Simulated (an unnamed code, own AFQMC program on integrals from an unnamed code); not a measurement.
# MoClO+ (triplet): quantum Monte Carlo beside coupled cluster, def2-SVP

Aim: compute MoClO+ (triplet) with auxiliary-field quantum Monte Carlo on the same integrals as coupled cluster, and set the energies side by side.

Computed with the unnamed code, Gaussian basis, and an in-house AFQMC program on its integrals; all values are calculated. Level: def2-SVP, frozen cores.

The runs, in order: PBE (unrestricted); r2SCAN (unrestricted); PBE0 (unrestricted); B3LYP (unrestricted); wB97M-V (unrestricted); B2PLYP (unrestricted); CCSD(T) on UHF; CCSDT(Q) on UHF; CCSD(T) on UHF; CCSD(T) on UHF; Phaseless AFQMC, CISD trial on UHF; CCSD(T) on ROHF; CCSDT(Q) on ROHF; Phaseless AFQMC, CISD trial on ROHF.

3 further runs of the same task are left out: 3 that didn't finish.

### Step 1. What is computed

The geometry is a PBE0/def2-TZVP stationary point (not a proven minimum) of the parent state, kept for this charge and spin. No spin-orbit coupling is included. Elements past krypton take def2 core potentials.

3 atoms, charge 1, spin multiplicity 3.

Atoms are counted from 1 here; the program's logs count them from 0.

Bond lengths: Mo1–O2 1.666 Å, Mo1–Cl3 2.338 Å. Angles: O2–Mo1–Cl3 180.0°.

### Step 2. PBE (unrestricted)

in.yaml

```yaml
crystal:
  periodic: [false, false, false]
  atoms:
    - {symbol: Mo, position_ang: [0.000000, 0.000000, -0.223933]}
    - {symbol: O, position_ang: [0.000000, 0.000000, -1.890133]}
    - {symbol: Cl, position_ang: [0.000000, 0.000000, 2.114067]}
basis:
  gaussian: {orbitals: def2-SVP}
total_charge: 1
magnetization: {spin_polarized: true, initial_magnetization: 2}
hamiltonian: {xc: {name: PBE}}
output: {orbitals: {seedname: orbitals}}
```

Command:

```bash
> dft run in.yaml --threads 1 --pin off --events-out ev --progress --plain --max-ram 8192MiB --backend cpu
```

Standard output:

```text
Functional definition: PBE
  name "PBE"
  cite "Perdew, Burke & Ernzerhof, Phys. Rev. Lett. 77, 3865 (1996) doi:10.1103/PhysRevLett.77.3865"
  parent pbe
  parameter kappa = 0.804
  parameter beta = 0.06672455060314922
  exchange = pbe_x(kappa = kappa, mu = beta*pi^2/3)
  correlation = pbe_c(beta = beta)
641 factors; their error is unknown
mean field evaluation 1: about -16387.5048 eV, gradient 6.9e1 eV
mean field evaluation 2: about -16126.6361 eV, gradient 1.9e2 eV
mean field evaluation 4: about -16302.0977 eV, gradient 1.2e2 eV
mean field evaluation 8: about -16405.7193 eV, gradient 4.7e-1 eV
mean field evaluation 16: about -16405.7004 eV, gradient 8.6e-4 eV
mean field evaluation 32: about -16405.5763 eV, gradient 4.3e0 eV
mean field -16405.70043497 eV, -602.8983708020 hartree, gradient 2.6e-5 eV, S^2 2.045905; 1 other end points of the search recorded, 0 dependent functions left out
reference -16405.70048775 eV, -602.8983727417 hartree; 20, 18 occupied and 43, 45 virtual orbitals, 641 factors
Total energy: -16405.70048775 eV, -602.8983727417 hartree
```

It took 2.6 s on 1 thread of AMD EPYC 7R13 (Zen 3), shared host; peak memory 1.6 GiB.

From the report: ⟨S²⟩ of the determinant 2.046 (pure triplet: 2.00).

### Step 3. r2SCAN (unrestricted)

Edit in.yaml of step 2 so:

```diff
@@ -10,3 +10,2 @@
 magnetization: {spin_polarized: true, initial_magnetization: 2}
-hamiltonian: {xc: {name: PBE}}
-output: {orbitals: {seedname: orbitals}}
+hamiltonian: {xc: {name: r2SCAN}}
```

Same command.

Standard output:

```text
Functional definition: r2SCAN
  name "r2SCAN"
  cite "Furness, Kaplan, Ning, Perdew & Sun, J. Phys. Chem. Lett. 11, 8208 (2020) doi:10.1021/acs.jpclett.0c02405"
  cite "Furness, Kaplan, Ning, Perdew & Sun, J. Phys. Chem. Lett. 11, 9248 (2020) doi:10.1021/acs.jpclett.0c03077"
  parent r2scan
  parameter k0 = 0.174
  parameter k1 = 0.065
  parameter a1 = 4.9479
  exchange = r2scan_x(k0 = k0, k1 = k1, a1 = a1)
  correlation = r2scan_c
641 factors; their error is unknown
mean field evaluation 1: about -16394.8245 eV, gradient 6.4e1 eV
mean field evaluation 2: about -16156.6721 eV, gradient 1.8e2 eV
mean field evaluation 4: about -16383.9315 eV, gradient 7.2e1 eV
mean field evaluation 8: about -16411.1017 eV, gradient 3.7e-1 eV
mean field evaluation 16: about -16411.0820 eV, gradient 6.8e-4 eV
mean field -16411.08195035 eV, -603.0961378445 hartree, gradient 3.1e-5 eV, S^2 2.087461; 0 other end points of the search recorded, 0 dependent functions left out
reference -16411.08197909 eV, -603.0961389008 hartree; 20, 18 occupied and 43, 45 virtual orbitals, 641 factors
Total energy: -16411.08197909 eV, -603.0961389008 hartree
```

Run time: 3.8 s. Hardware: 1 thread of AMD EPYC 7R13 (Zen 3), shared host; peak memory 1.6 GiB.

From the report: ⟨S²⟩ of the determinant 2.087 (pure triplet: 2.00).

### Step 4. PBE0 (unrestricted)

Edit in.yaml of step 3 so:

```diff
@@ -10,2 +10,3 @@
 magnetization: {spin_polarized: true, initial_magnetization: 2}
-hamiltonian: {xc: {name: r2SCAN}}
+hamiltonian: {xc: {name: PBE0}}
+output: {orbitals: {seedname: orbitals}}
```

The command is unchanged.

Standard output:

```text
Functional definition: PBE0
  name "PBE0"
  cite "Adamo & Barone, J. Chem. Phys. 110, 6158 (1999) doi:10.1063/1.478522"
  cite "Perdew, Burke & Ernzerhof, Phys. Rev. Lett. 77, 3865 (1996) doi:10.1103/PhysRevLett.77.3865"
  parent pbe
  parameter a = 0.25
  parameter kappa = 0.804
  parameter beta = 0.06672455060314922
  exchange = (1 - a)*pbe_x(kappa = kappa, mu = beta*pi^2/3) + a*exact_x
  correlation = pbe_c(beta = beta)
615 factors; integrals over basis functions are off by at most 1.1e-3 eV
mean field evaluation 1: about -16389.9034 eV, gradient 6.2e1 eV
mean field evaluation 2: about -16175.6576 eV, gradient 1.8e2 eV
mean field evaluation 4: about -16403.5716 eV, gradient 1.6e1 eV
mean field evaluation 8: about -16405.0786 eV, gradient 9.4e-1 eV
mean field evaluation 16: about -16405.0921 eV, gradient 8.5e-3 eV
mean field -16405.09214143 eV, -602.8760164265 hartree, gradient 2.9e-5 eV, S^2 2.064652; 0 other end points of the search recorded, 0 dependent functions left out
reference -16405.09218143 eV, -602.8760178965 hartree; 20, 18 occupied and 43, 45 virtual orbitals, 615 factors
Total energy: -16405.09218143 eV, -602.8760178965 hartree
```

It took 2.7 s on 1 thread of AMD EPYC 7R13 (Zen 3), shared host; peak memory 1.6 GiB.

From the report: ⟨S²⟩ of the determinant 2.065 (pure triplet: 2.00).

### Step 5. B3LYP (unrestricted)

Edit in.yaml of step 4 so:

```diff
@@ -10,3 +10,2 @@
 magnetization: {spin_polarized: true, initial_magnetization: 2}
-hamiltonian: {xc: {name: PBE0}}
-output: {orbitals: {seedname: orbitals}}
+hamiltonian: {xc: {name: B3LYP}}
```

The command is unchanged.

Standard output (excerpt; [...] marks lines left out):

```text
Functional definition: B3LYP
  name "B3LYP"
  cite "Stephens, Devlin, Chabalowski & Frisch, J. Phys. Chem. 98, 11623 (1994) doi:10.1021/j100096a001"
  cite "Becke, Phys. Rev. A 38, 3098 (1988) doi:10.1103/PhysRevA.38.3098"
  cite "Lee, Yang & Parr, Phys. Rev. B 37, 785 (1988) doi:10.1103/PhysRevB.37.785"
  cite "Vosko, Wilk & Nusair, Can. J. Phys. 58, 1200 (1980) doi:10.1139/p80-159"
[...]
615 factors; integrals over basis functions are off by at most 1.1e-3 eV
[...]
mean field -16412.69050830 eV, -603.1552512590 hartree, gradient 1.2e-5 eV, S^2 2.043718; 0 other end points of the search recorded, 0 dependent functions left out
reference -16412.69074025 eV, -603.1552597828 hartree; 20, 18 occupied and 43, 45 virtual orbitals, 615 factors
Total energy: -16412.69074025 eV, -603.1552597828 hartree
```

Run time: 2.8 s. Hardware: 1 thread of AMD EPYC 7R13 (Zen 3), shared host; peak memory 1.6 GiB.

From the report: ⟨S²⟩ of the determinant 2.044 (pure triplet: 2.00).

### Step 6. wB97M-V (unrestricted)

Edit in.yaml of step 5 so:

```diff
@@ -10,2 +10,3 @@
 magnetization: {spin_polarized: true, initial_magnetization: 2}
-hamiltonian: {xc: {name: B3LYP}}
+hamiltonian: {xc: {name: wB97M-V}}
+output: {orbitals: {seedname: orbitals}}
```

Launched as before.

Standard output (excerpt; [...] marks lines left out):

```text
Functional definition: wB97M-V
  name "wB97M-V"
  cite "Mardirossian & Head-Gordon, J. Chem. Phys. 144, 214110 (2016) doi:10.1063/1.4952647"
  cite "Becke, J. Chem. Phys. 107, 8554 (1997) doi:10.1063/1.475007"
  cite "Vydrov & Van Voorhis, J. Chem. Phys. 133, 244103 (2010) doi:10.1063/1.3521275"
  # Of w^i u^j: cxij and so on, Table III.
[...]
  gx(w, u) = 1 - cx + cx01*u + cx10*w
  gss(w, u) = css00 + css04*u^4 + css10*w + css20*w^2 + css43*w^4*u^3
  gos(w, u) = cos00 + cos10*w + (cos20 + cos21*u)*w^2 + (cos60 + cos61*u)*w^6
[...]
      + integral(e_c_pw_mod_opposite_spin*gos(b97_w_opposite, b97_u_opposite)) + vv10(b, c)
615 factors; integrals over basis functions are off by at most 1.1e-3 eV
134 factors; integrals over basis functions are off by at most 5.0e-5 eV
[...]
mean field -16407.99005017 eV, -602.9825126086 hartree, gradient 1.9e-5 eV, S^2 2.040784; 2 other end points of the search recorded, 0 dependent functions left out
reference -16407.99011131 eV, -602.9825148555 hartree; 20, 18 occupied and 43, 45 virtual orbitals, 615 factors
Total energy: -16407.99011131 eV, -602.9825148555 hartree
```

It took 21 s on 1 thread of AMD EPYC 7R13 (Zen 3), shared host; peak memory 1.6 GiB.

From the report: ⟨S²⟩ of the determinant 2.041 (pure triplet: 2.00).

### Step 7. B2PLYP (unrestricted)

Edit in.yaml of step 6 so:

```diff
@@ -10,3 +10,3 @@
 magnetization: {spin_polarized: true, initial_magnetization: 2}
-hamiltonian: {xc: {name: wB97M-V}}
-output: {orbitals: {seedname: orbitals}}
+hamiltonian: {xc: {name: B2PLYP}}
+correlation: {electrons: outside_noble_gas}
```

The command is unchanged.

Standard output (excerpt; [...] marks lines left out):

```text
Functional definition: B2PLYP
  name "B2PLYP"
  cite "Grimme, J. Chem. Phys. 124, 034108 (2006) doi:10.1063/1.2148954"
  cite "Becke, Phys. Rev. A 38, 3098 (1988) doi:10.1103/PhysRevA.38.3098"
  cite "Lee, Yang & Parr, Phys. Rev. B 37, 785 (1988) doi:10.1103/PhysRevB.37.785"
[...]
615 factors; integrals over basis functions are off by at most 1.1e-3 eV
[...]
mean field -16396.59950772 eV, -602.5639178942 hartree, gradient 6.4e-6 eV, S^2 2.112347; 0 other end points of the search recorded, 0 dependent functions left out
10 core orbitals not correlated: weight in the atoms' cores, before any rotation towards them, 0.981 or more for the frozen orbitals, at most 0.015 for the correlated occupied ones
reference -16396.59965257 eV, -602.5639232175 hartree; 10, 8 occupied and 43, 45 virtual orbitals, 615 factors
second order -17.86844489 eV of doubles, -0.00000000 eV of singles
Total energy: -16401.42413269 eV, -602.7412195918 hartree
```

It took 4.2 s on 1 thread of AMD EPYC 7R13 (Zen 3), shared host; peak memory 1.6 GiB.

From the report: ⟨S²⟩ of the determinant 2.112 (pure triplet: 2.00).

### Step 8. CCSD(T) on UHF

Edit in.yaml of step 7 so:

```diff
@@ -10,3 +10,2 @@
 magnetization: {spin_polarized: true, initial_magnetization: 2}
-hamiltonian: {xc: {name: B2PLYP}}
-correlation: {electrons: outside_noble_gas}
+correlation: {method: ccsd_t, electrons: outside_noble_gas, hamiltonian_folder: ham}
```

Command:

```bash
> dft run in.yaml --threads 1 --pin off --events-out ev --progress --plain --max-ram 24576MiB --backend cuda --devices 0, --max-vram 18GiB
```

Standard output (excerpt; [...] marks lines left out):

```text
Functional definition: HF
  name "HF"
  cite "Fock, Z. Phys. 61, 126 (1930) doi:10.1007/BF01340294"
  parent pbe
[...]
615 factors; integrals over basis functions are off by at most 1.1e-3 eV
[...]
mean field -16365.43425459 eV, -601.4186159663 hartree, gradient 2.1e-6 eV, S^2 2.566849; 37 other end points of the search recorded, 0 dependent functions left out
determinant -16365.43425459 eV, -601.4186159663 hartree, with singles and doubles -16377.97752929 eV, -601.8795728096 hartree
determinant -16365.43095124 eV, -601.4184945706 hartree, with singles and doubles -16377.98474205 eV, -601.8798378734 hartree
determinant -16363.80349761 eV, -601.3586867529 hartree, with singles and doubles -16375.28231607 eV, -601.7805255506 hartree
determinant -16363.32947350 eV, -601.3412666881 hartree, with singles and doubles -16375.72730207 eV, -601.7968784843 hartree
[...]
determinant -16361.05661803 eV, -601.2577407902 hartree, with singles and doubles -16372.91824458 eV, -601.6936475258 hartree
determinant -16365.43425459 eV, -601.4186159663 hartree, with singles and doubles -16378.00393866 eV, -601.8805433360 hartree
determinant -16365.43095124 eV, -601.4184945706 hartree, with singles and doubles -16378.00175014 eV, -601.8804629095 hartree
10 core orbitals not correlated: weight in the atoms' cores, before any rotation towards them, 0.963 or more for the frozen orbitals, at most 0.031 for the correlated occupied ones
reference -16365.43095124 eV, -601.4184945706 hartree; 10, 8 occupied and 43, 45 virtual orbitals, 615 factors
second order -11.95351616 eV of doubles, -0.00000000 eV of singles
cycle   1  -12.57079366 eV  change    5.2e-6 eV  update   2.7e-6
perturbative correction -0.65280991 eV, -0.0239903215 hartree
WARN: the results are in doubt because among natural orbitals full CI differs from the method by -0.125 eV
Total energy: -16378.65455481 eV, -601.9044530386 hartree
In doubt: among natural orbitals full CI differs from the method by -0.125 eV
```

Wall time 1.9 min (1 × NVIDIA H100 80GB HBM3 with 1 thread of AMD EPYC 7R13 (Zen 3), shared host); peak host memory 1.6 GiB.

From the report: ⟨S²⟩ of the determinant 2.559 (pure triplet: 2.00); correlation -13.2236 eV; T1 0.065; largest double amplitude 0.07. The determinant is far from a pure spin state, so its energy mixes those of several spin states (harmless only where they are near-degenerate, as at dissociation). The program marks this result as in doubt; its last lines say why.

This run also writes the integrals to the folder ham.

### Step 9. CCSDT(Q) on UHF

Edit in.yaml of step 8 so:

```diff
@@ -10,2 +10,2 @@
 magnetization: {spin_polarized: true, initial_magnetization: 2}
-correlation: {method: ccsd_t, electrons: outside_noble_gas, hamiltonian_folder: ham}
+correlation: {method: ccsdt_q, electrons: outside_noble_gas}
```

Launched as before.

Standard output (excerpt; [...] marks lines left out):

```text
Functional definition: HF
  name "HF"
  cite "Fock, Z. Phys. 61, 126 (1930) doi:10.1007/BF01340294"
  parent pbe
[...]
1073 factors; integrals over basis functions are off by at most 1.4e-7 eV
[...]
mean field -16365.43443434 eV, -601.4186225721 hartree, gradient 2.2e-6 eV, S^2 2.566847; 37 other end points of the search recorded, 0 dependent functions left out
determinant -16365.43443434 eV, -601.4186225721 hartree, with singles and doubles -16377.97770422 eV, -601.8795792382 hartree
determinant -16365.43113108 eV, -601.4185011796 hartree, with singles and doubles -16377.98491751 eV, -601.8798443216 hartree
determinant -16363.80363690 eV, -601.3586918717 hartree, with singles and doubles -16375.28245621 eV, -601.7805307006 hartree
determinant -16363.32961876 eV, -601.3412720263 hartree, with singles and doubles -16375.72745463 eV, -601.7968840910 hartree
[...]
determinant -16361.05681753 eV, -601.2577481216 hartree, with singles and doubles -16372.91846307 eV, -601.6936555553 hartree
determinant -16365.43443434 eV, -601.4186225721 hartree, with singles and doubles -16378.00411398 eV, -601.8805497789 hartree
determinant -16365.43113108 eV, -601.4185011796 hartree, with singles and doubles -16378.00192584 eV, -601.8804693663 hartree
[...]
10 core orbitals not correlated: weight in the atoms' cores, before any rotation towards them, 0.963 or more for the frozen orbitals, at most 0.031 for the correlated occupied ones
reference -16365.43113108 eV, -601.4185011796 hartree; 10, 8 occupied and 43, 45 virtual orbitals, 1073 factors
second order -11.95352689 eV of doubles, -0.00000000 eV of singles
cycle   1  -11.28932419 eV  change    6.6e-1 eV  update   2.1e-1
[...]
cycle  26  -13.36666050 eV  change   -1.3e-6 eV  update   1.9e-6
perturbative correction -0.11657358 eV, -0.0042839999 hartree
Total energy: -16378.91436516 eV, -601.9140008928 hartree
```

Run time: 2.6 min. Hardware: 1 × NVIDIA H100 80GB HBM3 with 1 thread of AMD EPYC 7R13 (Zen 3), shared host; peak host memory 1.6 GiB.

From the report: ⟨S²⟩ of the determinant 2.559 (pure triplet: 2.00); correlation -13.4832 eV; T1 0.073; largest double amplitude 0.09. The determinant is far from a pure spin state, so its energy mixes those of several spin states (harmless only where they are near-degenerate, as at dissociation).

### Step 10. CCSD(T) on UHF

Edit in.yaml of step 9 so:

```diff
@@ -7,5 +7,5 @@
 basis:
-  gaussian: {orbitals: def2-SVP}
+  gaussian: {orbitals: def2-TZVPP}
 total_charge: 1
 magnetization: {spin_polarized: true, initial_magnetization: 2}
-correlation: {method: ccsdt_q, electrons: outside_noble_gas}
+correlation: {method: ccsd_t, electrons: outside_noble_gas}
```

The command is unchanged.

Standard output (excerpt; [...] marks lines left out):

```text
Functional definition: HF
  name "HF"
  cite "Fock, Z. Phys. 61, 126 (1930) doi:10.1007/BF01340294"
  parent pbe
[...]
840 factors; integrals over basis functions are off by at most 8.4e-4 eV
[...]
mean field -16373.16174021 eV, -601.7025958252 hartree, gradient 1.7e-6 eV, S^2 2.532134; 35 other end points of the search recorded, 0 dependent functions left out
determinant -16373.16174021 eV, -601.7025958252 hartree, with singles and doubles -16389.15053628 eV, -602.2901732430 hartree
determinant -16373.15951385 eV, -601.7025140080 hartree, with singles and doubles -16389.15909281 eV, -602.2904876896 hartree
determinant -16371.49350424 eV, -601.6412892839 hartree, with singles and doubles -16386.28769052 eV, -602.1849656020 hartree
determinant -16371.06484678 eV, -601.6255364128 hartree, with singles and doubles -16386.86173129 eV, -602.2060612109 hartree
[...]
determinant -16373.16174021 eV, -601.7025958252 hartree, with singles and doubles -16389.16562088 eV, -602.2907275919 hartree
determinant -16373.15951385 eV, -601.7025140080 hartree, with singles and doubles -16389.16526543 eV, -602.2907145294 hartree
10 core orbitals not correlated: weight in the atoms' cores, before any rotation towards them, 0.963 or more for the frozen orbitals, at most 0.031 for the correlated occupied ones
reference -16373.15951386 eV, -601.7025140082 hartree; 10, 8 occupied and 109, 111 virtual orbitals, 840 factors
second order -15.50218985 eV of doubles, -0.00000000 eV of singles
cycle   1  -16.00575937 eV  change   -7.8e-6 eV  update   1.7e-5
cycle   2  -16.00575253 eV  change    6.8e-6 eV  update   5.4e-6
perturbative correction -1.02316459 eV, -0.0376006050 hartree
WARN: the results are in doubt because among natural orbitals full CI differs from the method by -0.113 eV
Total energy: -16390.18843098 eV, -602.3283151696 hartree
In doubt: among natural orbitals full CI differs from the method by -0.113 eV
```

Wall time 1.9 min (1 × NVIDIA H100 80GB HBM3 with 1 thread of AMD EPYC 7R13 (Zen 3), shared host); peak host memory 1.6 GiB.

From the report: ⟨S²⟩ of the determinant 2.519 (pure triplet: 2.00); correlation -17.0289 eV; T1 0.061; largest double amplitude 0.06. The determinant is far from a pure spin state, so its energy mixes those of several spin states (harmless only where they are near-degenerate, as at dissociation). Mind the lines of doubt at the end of the log.

### Step 11. CCSD(T) on UHF

Edit in.yaml of step 10 so:

```diff
@@ -7,3 +7,3 @@
 basis:
-  gaussian: {orbitals: def2-TZVPP}
+  gaussian: {orbitals: "def2-QZVPP.json"}
 total_charge: 1
```

Same command.

Standard output (excerpt; [...] marks lines left out):

```text
Functional definition: HF
  name "HF"
  cite "Fock, Z. Phys. 61, 126 (1930) doi:10.1007/BF01340294"
  parent pbe
[...]
1331 factors; integrals over basis functions are off by at most 7.6e-4 eV
[...]
mean field -16373.71003628 eV, -601.7227453340 hartree, gradient 2.8e-6 eV, S^2 2.522027; 36 other end points of the search recorded, 0 dependent functions left out
determinant -16373.71003628 eV, -601.7227453340 hartree, with singles and doubles -16390.87056952 eV, -602.3533832989 hartree
determinant -16373.70812612 eV, -601.7226751370 hartree, with singles and doubles -16390.88027531 eV, -602.3537399801 hartree
determinant -16372.01245441 eV, -601.6603603510 hartree, with singles and doubles -16387.89254543 eV, -602.2439429319 hartree
determinant -16371.63721676 eV, -601.6465706218 hartree, with singles and doubles -16388.59667093 eV, -602.2698190667 hartree
[...]
determinant -16370.31293769 eV, -601.5979042636 hartree, with singles and doubles -16386.29905661 eV, -602.1853832981 hartree
determinant -16373.71003628 eV, -601.7227453340 hartree, with singles and doubles -16390.78157148 eV, -602.3501126812 hartree
determinant -16373.70812612 eV, -601.7226751370 hartree, with singles and doubles -16390.78169578 eV, -602.3501172490 hartree
10 core orbitals not correlated: weight in the atoms' cores, before any rotation towards them, 0.963 or more for the frozen orbitals, at most 0.031 for the correlated occupied ones
reference -16373.70812613 eV, -601.7226751372 hartree; 10, 8 occupied and 188, 190 virtual orbitals, 1331 factors
second order -16.70248893 eV of doubles, -0.00000000 eV of singles
cycle   1  -17.07356695 eV  change    2.7e-6 eV  update   1.8e-5
perturbative correction -1.12988160 eV, -0.0415223828 hartree
WARN: the results are in doubt because among natural orbitals full CI differs from the method by -0.109 eV
Total energy: -16391.91157467 eV, -602.3916395325 hartree
In doubt: among natural orbitals full CI differs from the method by -0.109 eV
```

Run time: 73 s. Hardware: 1 × NVIDIA H100 80GB HBM3 with 1 thread of AMD EPYC 7R13 (Zen 3), shared host; peak host memory 1.6 GiB.

From the report: ⟨S²⟩ of the determinant 2.508 (pure triplet: 2.00); correlation -18.2034 eV; T1 0.060; largest double amplitude 0.06. The determinant is far from a pure spin state, so its energy mixes those of several spin states (harmless only where they are near-degenerate, as at dissociation). The program marks this result as in doubt; its last lines say why.

(Continued in part 2 of 2.)
